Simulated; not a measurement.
# Ba2N: substituted relatives

The structure type of Ba2N is kept and its elements are changed: N → C. Wanted are volume, gap and formation energy of each.

Program: an electronic-structure code. Level of theory: DFT PBEsol, scalar-relativistic, plane waves, PAW. These are calculated values, not measurements.

## (1) The structure to begin with

Symmetry: R-3m, No. 166, trigonal system. The conventional cell has a = 3.991 Å, b = 3.991 Å, c = 22.079 Å, α = 90.00°, β = 90.00°, γ = 120.00°. Ba (site symmetry 3m) is surrounded by 3 N at 2.73 Å. N (site symmetry -3m) is surrounded by 6 Ba at 2.73 Å.

As a file:

```
CELL_PARAMETERS angstrom
1.99540 1.15204 7.35967
-1.99540 1.15204 7.35967
0.00000 -2.30409 7.35967
ATOMIC_POSITIONS crystal
Ba 0.26690 0.26690 0.26690
Ba 0.73310 0.73310 0.73310
N 0.00000 0.00000 0.00000
```

The structure comes from the Crystallography Open Database.

## (2) A first look at the start

Input file input.yaml:

```yaml
crystal:
  lattice:
    - [1.9953990947, 1.1520442045, 7.35967]
    - [-1.9953990947, 1.1520442045, 7.35967]
    - [0.0, -2.3040884089, 7.35967]
  atoms:
    - { symbol: Ba, position: [0.2669, 0.2669, 0.2669] }
    - { symbol: Ba, position: [0.7331, 0.7331, 0.7331] }
    - { symbol: "N", position: [0.0, 0.0, 0.0] }
basis:
  ecutwfc: 420
kpoints:
  mp_grid: { grid: [6, 6, 6] }
hamiltonian:
  xc: pbesol
scf:
  occupations: { method: gaussian, width: 0.1 }
output:
  forces: true
  stress: true
  eigenvalues: true
```

Standard output, cut to the lines that bear on the results:

```text
Warning: RAYON_NUM_THREADS=1 ignored (pool sized by the plan → 1); use --threads N
[...]
Pseudopotentials: kind: paw
Pseudopotential: Ba, paw, valence charge 10, recommended cutoff 420 eV (normal), Ba.paw
Pseudopotential: N, paw, valence charge 5, recommended cutoff 420 eV (normal), N.paw
Functional definition: PBEsol
[...]
Crystal: 3 atoms, lattice volume = 101.510 Å³
Basis set: ecut = 420 eV, 1987 PW (Γ), FFT grids on a1−a3, a2−a3, a3, exchange–correlation on 54×54×108 points (8 copies of the dense FFT grid, shifted against one another)
Bands: 17, of which v1, the nominal top of the filled ones, is band 13 counted from 1 (12 counted from 0)
Symmetry: 12 space group operations
[...]
SCF converged after 8 iterations
Free energy (F): -12105.294287 eV
[...]
E sigma→0 (E₀):  -12105.289234 eV
Entropy (-TS):   -0.010106 eV (-3.369 meV/atom)
Fermi energy:    7.989296 eV
[...]
--- Forces (eV/Å), atoms counted from 1 ---
  atom   1  Ba    -0.00000000     0.00000000     0.05425679
  atom   2  Ba    -0.00000000    -0.00000000    -0.05425679
  atom   3  N      0.00000000     0.00000000     0.00000000
[...]
--- Stress (GPa, compression-positive) ---
       -0.929896       0.000000       0.000000
        0.000000      -0.929896       0.000000
        0.000000       0.000000       0.164917
  P = ⅓ Tr σ = -0.5650 GPa (-5.650 kbar)
--- Band table (eV; the first three rows and the last of 32) ---
  k-point 0: bands = ["-20.0577", "-19.8628", "-6.6008", "-4.8140", "-4.8140", "-4.7185", "-4.6830", "-4.6830", "-3.0260", "5.1419", "5.9407", "5.9407", "6.5347", "9.7976", "9.9978", "10.4511", "10.4511"]
[...]
```

Run time: 4.3 s. Hardware: 1 thread of an Arm CPU, shared host; peak memory 0.35 GiB.

From the probe: pressure -0.6 GPa, largest force 0.05 eV/Å, gap on this mesh none (metal). The gap decides the next run's mesh: 12×12×12 points.

## (3) Full relaxation

Edit input.yaml of step 2 so:

```diff
@@ -12,3 +12,3 @@
 kpoints:
-  mp_grid: { grid: [6, 6, 6] }
+  mp_grid: { grid: [12, 12, 12] }
 hamiltonian:
@@ -21 +21,6 @@
   eigenvalues: true
+relax:
+  adjacent_minimum: "off"
+  f_tol: 0.005
+  max_steps: 80
+  cell: { stress_tol: 0.05 }
```

Standard output:

```text
Warning: RAYON_NUM_THREADS=1 ignored (pool sized by the plan → 1); use --threads N
basis.fft_grid_basis auto: the FFT boxes are laid along the combinations [[1, 0, -1], [0, 1, -1], [0, 0, 1]] of the cell's own vectors, 3.991, 3.991 and 7.712 Å long. The dense box has 27×27×54 points. Along the cell's own vectors, as sized, it would have 54×54×54, 4.00 times as many. Of the 12 symmetry operations that the crystal satisfies within crystal.symmetry.tolerance (time reversal apart; of a slab, those that keep its plane) the dense box along the cell's own vectors carries 12, and the one as laid loses 8 of those. basis.fft_grid_basis: typed keeps the cell's own vectors: state it where this run's energies or levels are differenced outside the engine with another run's, or held beside a run that keeps those vectors.
Engine: dft, aarch64-unknown-linux-gnu
[... 4 set-up lines as earlier in the session ...]
  exchange = pbesol_x
  correlation = pbesol_c
Crystal: 3 atoms, lattice volume = 101.510 Å³
Basis set: ecut = 420 eV, 1987 PW (Γ), FFT grids on a1−a3, a2−a3, a3, exchange–correlation on 54×54×108 points (8 copies of the dense FFT grid, shifted against one another)
Bands: 17, of which v1, the nominal top of the filled ones, is band 13 counted from 1 (12 counted from 0)
[... 1 set-up line as earlier in the session ...]
Space group: R-3m (ITA 166), of the structure as read, at distance tolerance 4.7e-5 Å
k-points: 189 of 1728
Non-local potential: Ba, projectors of the file, l = 0: 3, l = 1: 2, l = 2: 2, l = 3: 2
Non-local potential: N, projectors of the file, l = 0: 2, l = 1: 2, l = 2: 1
PAW form: soft (Blöchl's): semilocal exchange-correlation on the pseudo side does not see the compensation charge
PAW frozen core: Ba, regenerated for the run's functional, and the local potential with it (the file was generated under x = pbe(κ = 0.804, μ = 0.2195149727645171), c = pbe(β = 0.06672455060314922))
PAW frozen core: N, regenerated for the run's functional, and the local potential with it (the file was generated under x = pbe(κ = 0.804, μ = 0.2195149727645171), c = pbe(β = 0.06672455060314922))
PAW one-centre angular grid: Ba, 194 points (default); XC on 64 Gauss nodes
PAW one-centre angular grid: N, 110 points (default); XC on 64 Gauss nodes
Initial density: superposition of atomic densities (neutral atoms: chi_scale 0, normalization atom), corrected by the library's trained network
Initial wavefunctions: pseudopotential atomic-orbital guess
Functional: x = pbesol(κ = 0.804, μ = 0.12345679012345678), c = pbesol(β = 0.046)
SCF iter   1: F=—  HF=-12105.329962 eV  |F-HF|=—  |Δ(HF+E_count)|=         —  Δρ=1.29e-2  dr2=2.78e-1  ethr=1.77e-3  ⟨swp⟩=6.7  Hψ=19712  notcnv=0
preconditioner: auto → Kerker (q_TF=auto, 2.160 Å⁻¹)  [metal: Δε(μ)=0.012 eV  Ē_g=10.911 eV  σ=0.100 eV  W_gap=0.07  n_scr=22 (ndim 8)  ℏωp=16.9 eV  f_vac=0.000  D(μ)=2.54/eV (n_scr^D=16)]
SCF iter   2: F=—  HF=-12105.292872 eV  |F-HF|=—  |Δ(HF+E_count)|=   3.71e-2  Δρ=5.93e-3  dr2=3.27e-2  ethr=1.11e-3  ⟨swp⟩=2.4  Hψ=6332  notcnv=0  defer=19
SCF iter   3: F=—  HF=-12105.287217 eV  |F-HF|=—  |Δ(HF+E_count)|=   5.66e-3  Δρ=1.16e-3  dr2=2.17e-3  ethr=1.31e-4  ⟨swp⟩=2.0  Hψ=4055  notcnv=0  defer=19
SCF iter   4: F=—  HF=-12105.287169 eV  |F-HF|=—  |Δ(HF+E_count)|=   4.85e-5  Δρ=2.58e-4  dr2=1.76e-4  ethr=8.68e-6  ⟨swp⟩=2.6  Hψ=4880  notcnv=0  defer=19
SCF iter   5: F=—  HF=-12105.287170 eV  |F-HF|=—  |Δ(HF+E_count)|=   1.28e-6  Δρ=8.16e-5  dr2=1.07e-5  ethr=7.04e-7  ⟨swp⟩=2.0  Hψ=3685  notcnv=0  defer=19
SCF iter   6: F=—  HF=-12105.287178 eV  |F-HF|=—  |Δ(HF+E_count)|=   7.94e-6  Δρ=2.32e-5  dr2=9.73e-7  ethr=4.28e-8  ⟨swp⟩=2.4  Hψ=4691  notcnv=0  defer=19
SCF iter   7: F=-12105.287178 eV  HF=-12105.287178 eV  |F-HF|=1.75e-9  |Δ(HF+E_count)|=   7.51e-8  Δρ=4.99e-6  dr2=3.94e-8  ethr=4.00e-10  ⟨swp⟩=6.8  Hψ=17366  notcnv=0
SCF 1 converged in 7 iterations: F = -12105.287178 eV  dr2 = 3.94e-8
relax step   1: F+E_penalty+E_count = -12105.28717789 eV  Δ(F+E_penalty+E_count) = +0.000e0 eV  max|allowed force component| = 7.849e-2 eV/Å  Δτ_max = 0.0000 Å  P = -0.709 GPa  Ω = 101.510 Å³  (7 SCF iters, dr2 threshold 1.00e-7 eV, accepted)
Crystal: 3 atoms, lattice volume = 98.709 Å³
Basis set: ecut = 420 eV, 1939 PW (Γ), FFT grids on a1−a3, a2−a3, a3, exchange–correlation on 54×54×108 points (8 copies of the dense FFT grid, shifted against one another)
Initial density: handed on by an earlier stage of this run
Initial wavefunctions: those handed on with the density
iter 1 solved again at ethr=3.63e-4 eV; its pass at ethr=3.10e-3 eV (dr2=9.07e-2 eV) is discarded
SCF iter   1: F=—  HF=-12105.299679 eV  |F-HF|=—  |Δ(HF+E_count)|=         —  Δρ=6.28e-3  dr2=9.24e-2  ethr=3.63e-4  ⟨swp⟩=1.0  Hψ=22596  notcnv=0
preconditioner: auto → Kerker (q_TF=auto, 2.170 Å⁻¹)  [metal: Δε(μ)=0.001 eV  Ē_g=11.114 eV  σ=0.100 eV  W_gap=0.00  n_scr=22 (ndim 8)  ℏωp=17.1 eV  f_vac=0.000  D(μ)=2.27/eV (n_scr^D=16)]
SCF iter   2: F=—  HF=-12105.288725 eV  |F-HF|=—  |Δ(HF+E_count)|=   1.10e-2  Δρ=2.85e-3  dr2=1.62e-2  ethr=3.63e-4  ⟨swp⟩=2.1  Hψ=4428  notcnv=0
SCF iter   3: F=—  HF=-12105.286741 eV  |F-HF|=—  |Δ(HF+E_count)|=   1.98e-3  Δρ=1.23e-3  dr2=1.02e-2  ethr=6.50e-5  ⟨swp⟩=2.0  Hψ=4644  notcnv=0
SCF iter   4: F=—  HF=-12105.285006 eV  |F-HF|=—  |Δ(HF+E_count)|=   1.74e-3  Δρ=4.79e-4  dr2=1.88e-3  ethr=4.08e-5  ⟨swp⟩=1.5  Hψ=3319  notcnv=0
SCF iter   5: F=—  HF=-12105.284626 eV  |F-HF|=—  |Δ(HF+E_count)|=   3.80e-4  Δρ=9.81e-5  dr2=7.36e-5  ethr=7.51e-6  ⟨swp⟩=2.0  Hψ=4610  notcnv=0
SCF iter   6: F=—  HF=-12105.284620 eV  |F-HF|=—  |Δ(HF+E_count)|=   6.25e-6  Δρ=2.93e-5  dr2=2.43e-6  ethr=2.94e-7  ⟨swp⟩=2.0  Hψ=4396  notcnv=0
SCF iter   7: F=-12105.284620 eV  HF=-12105.284620 eV  |F-HF|=5.93e-9  |Δ(HF+E_count)|=   9.87e-8  Δρ=6.38e-6  dr2=7.54e-8  ethr=1.20e-9  ⟨swp⟩=7.5  Hψ=19991  notcnv=0
SCF 2 converged in 7 iterations: F = -12105.284620 eV  dr2 = 7.54e-8
relax step   2: F+E_penalty+E_count = -12105.28461979 eV  Δ(F+E_penalty+E_count) = +2.558e-3 eV  max|allowed force component| = 4.063e-1 eV/Å  Δτ_max = 0.0481 Å  P = +1.129 GPa  Ω = 98.709 Å³  energy of the carried Pulay correction = +1.636e-3 eV  (7 SCF iters, dr2 threshold 3.00e-7 eV, rejected (line search))
Crystal: 3 atoms, lattice volume = 99.991 Å³
iter 1 solved again at ethr=4.29e-4 eV; its pass at ethr=3.10e-3 eV (dr2=1.07e-1 eV) is discarded
SCF iter   1: F=—  HF=-12105.314477 eV  |F-HF|=—  |Δ(HF+E_count)|=         —  Δρ=6.46e-3  dr2=1.09e-1  ethr=4.29e-4  ⟨swp⟩=1.0  Hψ=23568  notcnv=0
preconditioner: auto → Kerker (q_TF=auto, 2.165 Å⁻¹)  [metal: Δε(μ)=0.020 eV  Ē_g=10.941 eV  σ=0.100 eV  W_gap=0.11  n_scr=22 (ndim 8)  ℏωp=17.0 eV  f_vac=0.000  D(μ)=2.50/eV (n_scr^D=16)]
SCF iter   2: F=—  HF=-12105.302821 eV  |F-HF|=—  |Δ(HF+E_count)|=   1.17e-2  Δρ=3.22e-3  dr2=1.82e-2  ethr=4.29e-4  ⟨swp⟩=2.0  Hψ=4380  notcnv=0
SCF iter   3: F=—  HF=-12105.300437 eV  |F-HF|=—  |Δ(HF+E_count)|=   2.38e-3  Δρ=1.20e-3  dr2=1.10e-2  ethr=7.27e-5  ⟨swp⟩=2.0  Hψ=3822  notcnv=0
SCF iter   4: F=—  HF=-12105.298704 eV  |F-HF|=—  |Δ(HF+E_count)|=   1.73e-3  Δρ=5.64e-4  dr2=2.73e-3  ethr=4.40e-5  ⟨swp⟩=1.2  Hψ=3247  notcnv=0
SCF iter   5: F=—  HF=-12105.298135 eV  |F-HF|=—  |Δ(HF+E_count)|=   5.69e-4  Δρ=1.30e-4  dr2=1.68e-4  ethr=1.09e-5  ⟨swp⟩=1.5  Hψ=3564  notcnv=0
SCF iter   6: F=—  HF=-12105.298100 eV  |F-HF|=—  |Δ(HF+E_count)|=   3.47e-5  Δρ=2.39e-5  dr2=2.17e-6  ethr=6.72e-7  ⟨swp⟩=2.5  Hψ=5480  notcnv=0
SCF iter   7: F=—  HF=-12105.298105 eV  |F-HF|=—  |Δ(HF+E_count)|=   4.13e-6  Δρ=7.23e-6  dr2=8.05e-8  ethr=8.68e-9  ⟨swp⟩=2.3  Hψ=5263  notcnv=0
SCF iter   8: F=—  HF=-12105.298105 eV  |F-HF|=—  |Δ(HF+E_count)|=   2.30e-8  Δρ=1.82e-6  dr2=6.47e-9  ethr=3.22e-10  ⟨swp⟩=2.6  Hψ=5035  notcnv=0
SCF iter   9: F=—  HF=-12105.298105 eV  |F-HF|=—  |Δ(HF+E_count)|=  6.69e-10  Δρ=5.01e-7  dr2=5.13e-10  ethr=2.59e-11  ⟨swp⟩=2.4  Hψ=4725  notcnv=0
SCF iter  10: F=-12105.298105 eV  HF=-12105.298105 eV  |F-HF|=1.46e-11  |Δ(HF+E_count)|=  1.46e-10  Δρ=1.25e-7  dr2=2.60e-11  ethr=1.00e-12  ⟨swp⟩=5.2  Hψ=17053  notcnv=0
the search or the solves at the SCF's close seem to have found levels that the self-consistency loop had missed (the run counts 1). By its estimate they hold under 1e-12 electrons; where the run keeps them, the occupations were computed again with them
SCF 3 converged in 10 iterations: F = -12105.298105 eV  dr2 = 2.60e-11
relax step   3: F+E_penalty+E_count = -12105.29810462 eV  Δ(F+E_penalty+E_count) = -1.093e-2 eV  max|allowed force component| = 7.401e-2 eV/Å  Δτ_max = 0.0021 Å  P = -0.306 GPa  Ω = 99.991 Å³  energy of the carried Pulay correction = +8.818e-4 eV  (10 SCF iters, accepted)
Crystal: 3 atoms, lattice volume = 99.738 Å³
Basis set: ecut = 420 eV, 1969 PW (Γ), FFT grids on a1−a3, a2−a3, a3, exchange–correlation on 54×54×108 points (8 copies of the dense FFT grid, shifted against one another)
iter 1 solved again at ethr=1.12e-5 eV; its pass at ethr=3.10e-3 eV (dr2=2.79e-3 eV) is discarded
SCF iter   1: F=—  HF=-12105.302368 eV  |F-HF|=—  |Δ(HF+E_count)|=         —  Δρ=1.33e-3  dr2=2.87e-3  ethr=1.12e-5  ⟨swp⟩=2.0  Hψ=23876  notcnv=0
preconditioner: auto → Kerker (q_TF=auto, 2.166 Å⁻¹)  [metal: Δε(μ)=0.010 eV  Ē_g=11.029 eV  σ=0.100 eV  W_gap=0.06  n_scr=22 (ndim 8)  ℏωp=17.0 eV  f_vac=0.000  D(μ)=2.23/eV (n_scr^D=16)]
SCF iter   2: F=—  HF=-12105.302046 eV  |F-HF|=—  |Δ(HF+E_count)|=   3.22e-4  Δρ=6.42e-4  dr2=5.56e-4  ethr=1.12e-5  ⟨swp⟩=2.0  Hψ=3832  notcnv=0
SCF iter   3: F=—  HF=-12105.301994 eV  |F-HF|=—  |Δ(HF+E_count)|=   5.20e-5  Δρ=3.34e-4  dr2=2.86e-4  ethr=2.22e-6  ⟨swp⟩=2.0  Hψ=3745  notcnv=0
SCF iter   4: F=—  HF=-12105.301964 eV  |F-HF|=—  |Δ(HF+E_count)|=   2.91e-5  Δρ=8.82e-5  dr2=2.51e-5  ethr=1.14e-6  ⟨swp⟩=2.5  Hψ=5039  notcnv=0
SCF iter   5: F=—  HF=-12105.301962 eV  |F-HF|=—  |Δ(HF+E_count)|=   2.73e-6  Δρ=4.17e-5  dr2=2.65e-6  ethr=1.00e-7  ⟨swp⟩=2.5  Hψ=4461  notcnv=0
SCF iter   6: F=-12105.301961 eV  HF=-12105.301961 eV  |F-HF|=1.37e-8  |Δ(HF+E_count)|=   4.80e-7  Δρ=8.46e-6  dr2=1.38e-7  ethr=1.20e-9  ⟨swp⟩=5.5  Hψ=18917  notcnv=0
SCF 4 converged in 6 iterations: F = -12105.301961 eV  dr2 = 1.38e-7
relax step   4: F+E_penalty+E_count = -12105.30196127 eV  Δ(F+E_penalty+E_count) = -3.857e-3 eV  max|allowed force component| = 2.544e-3 eV/Å  Δτ_max = 0.0148 Å  P = +0.005 GPa  Ω = 99.738 Å³  energy of the carried Pulay correction = +1.030e-3 eV  (6 SCF iters, dr2 threshold 3.00e-7 eV, accepted)
Initial wavefunctions: pseudopotential atomic-orbital guess (no wavefunctions were taken with the density)
iter 1 solved again at ethr=1.39e-6 eV; its pass at ethr=3.10e-3 eV (dr2=3.47e-4 eV) is discarded
SCF iter   1: F=—  HF=-12105.301268 eV  |F-HF|=—  |Δ(HF+E_count)|=         —  Δρ=6.52e-5  dr2=5.26e-7  ethr=1.39e-6  ⟨swp⟩=2.6  Hψ=27276  notcnv=0
eigensolver tolerance schedule: the retry pair's looser diagonalisation over-reported the residual by 657.97 of it (diagonalisation noise at 0.42 of the residual, at the tolerance the schedule requests for it); recorded, not acted on — ethr = c·dr2/N_el stays at c = 1.0e-1
preconditioner: auto → Kerker (q_TF=auto, 2.166 Å⁻¹)  [metal: Δε(μ)=0.009 eV  Ē_g=11.019 eV  σ=0.100 eV  W_gap=0.05  n_scr=22 (ndim 8)  ℏωp=17.0 eV  f_vac=0.000  D(μ)=2.24/eV (n_scr^D=16)]
SCF iter   2: F=—  HF=-12105.301275 eV  |F-HF|=—  |Δ(HF+E_count)|=   7.47e-6  Δρ=3.40e-5  dr2=2.18e-7  ethr=2.10e-9  ⟨swp⟩=2.0  Hψ=5556  notcnv=0
SCF iter   3: F=—  HF=-12105.301276 eV  |F-HF|=—  |Δ(HF+E_count)|=   6.09e-7  Δρ=1.06e-5  dr2=8.16e-8  ethr=8.72e-10  ⟨swp⟩=2.0  Hψ=4019  notcnv=0
SCF iter   4: F=—  HF=-12105.301276 eV  |F-HF|=—  |Δ(HF+E_count)|=   2.08e-8  Δρ=1.98e-6  dr2=1.39e-8  ethr=3.26e-10  ⟨swp⟩=2.0  Hψ=3993  notcnv=0
SCF iter   5: F=—  HF=-12105.301276 eV  |F-HF|=—  |Δ(HF+E_count)|=  4.40e-10  Δρ=6.71e-7  dr2=1.39e-9  ethr=5.56e-11  ⟨swp⟩=1.5  Hψ=3375  notcnv=0
SCF iter   6: F=—  HF=-12105.301276 eV  |F-HF|=—  |Δ(HF+E_count)|=  1.76e-10  Δρ=2.53e-7  dr2=7.64e-11  ethr=5.56e-12  ⟨swp⟩=1.7  Hψ=3520  notcnv=0
SCF iter   7: F=-12105.301276 eV  HF=-12105.301276 eV  |F-HF|=7.28e-12  |Δ(HF+E_count)|=  5.46e-12  Δρ=3.72e-8  dr2=1.73e-12  ethr=1.00e-12  ⟨swp⟩=6.0  Hψ=15149  notcnv=0
SCF 5 converged in 7 iterations: F = -12105.301276 eV  dr2 = 1.73e-12
relax step   5: F+E_penalty+E_count = -12105.30127571 eV  Δ(F+E_penalty+E_count) = +6.856e-4 eV  max|allowed force component| = 2.316e-3 eV/Å  Δτ_max = 0.0000 Å  P = -0.008 GPa  Ω = 99.738 Å³  stress off target by 4.48e-2 GPa  SCF on the basis re-selected at this cell (its energy is not comparable with the rows above)  (7 SCF iters)
basis re-selected at this cell: Δ(F+E_penalty+E_count) = +6.856e-4 eV, ΔP = -0.013 GPa vs the last step (what re-selecting the basis moved, of the pressure what is left beyond the Pulay correction that the steps carried, after the strain that the cell walked since its last selection, with what the two solves' SCF thresholds leave and, on support functions, any second-order correction that the steps lacked; it is no measure of the basis error at this ecutwfc). This SCF's stress stands 4.48e-2 GPa from its target on what of the cell is left free (relax.cell.stress_tol is 5.00e-2 GPa) and its largest allowed force component is 2.32e-3 eV/Å (relax.f_tol is 5.00e-3 eV/Å): within both
SCF converged after 7 iterations
Free energy (F): -12105.301276 eV
Harris-Foulkes:  -12105.301276 eV  (|F-HF|=7.28e-12)
Internal energy: -12105.290092 eV  (E = F + TS)
E sigma→0 (E₀):  -12105.295684 eV
Entropy (-TS):   -0.011184 eV (-3.728 meV/atom)
Fermi energy:    8.208421 eV
--- Per-component energies (eV) ---
  E_band       = -101.086312
  E_kinetic    = 466.893461
  E_local      = -1223.808846  (includes V_loc(G=0)·N_el)
  E_nonlocal   = 163.467008
  E_hartree    = 466.424796
  E_xc         = -393.831434
  E_vxc        = -348.124984  (∫ρ·V_xc dr)
  E_paw        = -10402.968471  (= ΣΔE_a)
  E_vpaw       = -92.362606  (= ΣTr[D̂ρ^β])
  E_aug_tail   = 0.000082  (compensation charges beyond the density's cutoff)
  E_ewald      = -1181.797652
  E_core_change = 0.330965  (= ΣΔE_core)
  E_smearing   = -0.011184  (= −TS)
  E_closure    = -0.000000  (closes the sum)
  Σ components = -12105.301276   (vs F -12105.301276, Δ=0.00e0)
--- Forces (eV/Å), atoms counted from 1 ---
  atom   1  Ba     0.00000000     0.00000000     0.00231622
  atom   2  Ba    -0.00000000    -0.00000000    -0.00231622
  atom   3  N      0.00000000     0.00000000     0.00000000
  max |Σ_I F_I| component: 1.16e-18 eV/Å
--- Stress (GPa, compression-positive) ---
       -0.033719       0.000000       0.000000
        0.000000      -0.033719       0.000000
        0.000000       0.000000       0.044833
  P = ⅓ Tr σ = -0.0075 GPa (-0.075 kbar)
--- Band table (eV; the first three rows and the last of 189) ---
  k-point 0: bands = ["-19.8561", "-19.6557", "-6.5113", "-4.5381", "-4.5381", "-4.5076", "-4.4182", "-4.4182", "-2.7596", "5.2609", "6.0987", "6.0987", "6.7186", "9.7964", "10.1554", "10.7155", "10.7155"]
  k-point 1: bands = ["-19.8432", "-19.6489", "-6.4971", "-4.6778", "-4.5740", "-4.5340", "-4.4755", "-4.4230", "-2.7031", "5.3942", "5.9293", "6.1368", "7.0289", "9.8304", "9.9190", "10.6130", "10.8269"]
  k-point 2: bands = ["-19.8073", "-19.6309", "-6.4717", "-4.9773", "-4.7494", "-4.6594", "-4.4792", "-4.4470", "-2.6219", "5.6274", "5.9114", "6.2312", "7.4832", "9.3429", "10.1265", "10.4157", "11.1260"]
  k-point 188: bands = ["-19.8519", "-19.6602", "-6.4612", "-4.6253", "-4.5343", "-4.5343", "-4.4222", "-4.4222", "-2.6958", "5.1701", "6.1036", "6.1036", "7.4784", "8.6092", "10.3534", "10.7697", "10.7697"]
--- Relaxed structure (4 steps of the walk, 3 accepted, 1 SCFs on fresh bases) ---
  F+E_penalty+E_count = -12105.30127571 eV   max|allowed force component| = 2.316e-3 eV/Å   (the final SCF, on the basis selected at the relaxed cell)
  cell:  # Å, volume = 99.7383 Å³
    - [1.962064846896465, 1.1327986675401136, 7.479015145203414]
    - [-1.962064846896465, 1.1327986675401136, 7.479015145203414]
    - [-4.167155211284803e-34, -2.265597335029416, 7.47901514521111]
  atoms:
    - { symbol: Ba, position: [0.26747435042682044, 0.26747435042682044, 0.2674743504268205] }
    - { symbol: Ba, position: [0.7325256495731793, 0.7325256495731793, 0.7325256495731794] }
    - { symbol: N, position: [3.8080621182213446e-32, 3.79948269292876e-32, -7.608707864463933e-32] }
```

Wall time 2.1 min (1 thread of an Arm CPU, shared host); peak memory 0.57 GiB.

Step by step:

```
step  energy from step 1 (eV/cell)  largest force component (eV/Å)  pressure (GPa)  volume (Å³)
   1                        0.0000                          0.0785           -0.71       101.51
   2                        0.0026                          0.4063            1.13        98.71
   3                       -0.0109                          0.0740           -0.31        99.99
   4                       -0.0148                          0.0025            0.01        99.74
   5                       -0.0141                          0.0023           -0.01        99.74
```

Step 1 is the start. Step 5 repeats the geometry before it on a plane-wave basis chosen anew for that cell, so its energy need not be comparable with the rows above. The walk judges its steps with a correction for the finite basis (Pulay term) that this column leaves out, so accepted steps can climb here and lower ones be refused.

Lengths and angles in the start's conventional setting:

|  | before | after | change |
| --- | --- | --- | --- |
| a (Å) | 3.991 | 3.924 | -1.7 % |
| b (Å) | 3.991 | 3.924 | -1.7 % |
| c (Å) | 22.079 | 22.437 | +1.6 % |
| volume (Å³/atom) | 33.84 | 33.25 | -1.7 % |
| shortest distance (Å) | 2.731 | 2.705 | -1.0 % |
| space group (0.01 Å) | R-3m | R-3m | same |

Forces and stress were held to the start's 12 operations: a distortion of lower symmetry was not tested.

## (4) N → C: the starting cell

Ba2C starts from the relaxed positions of Ba2N, with all lengths scaled by 1.007, a guess from tabulated radii.

(Part 1 of 3 ends here.)
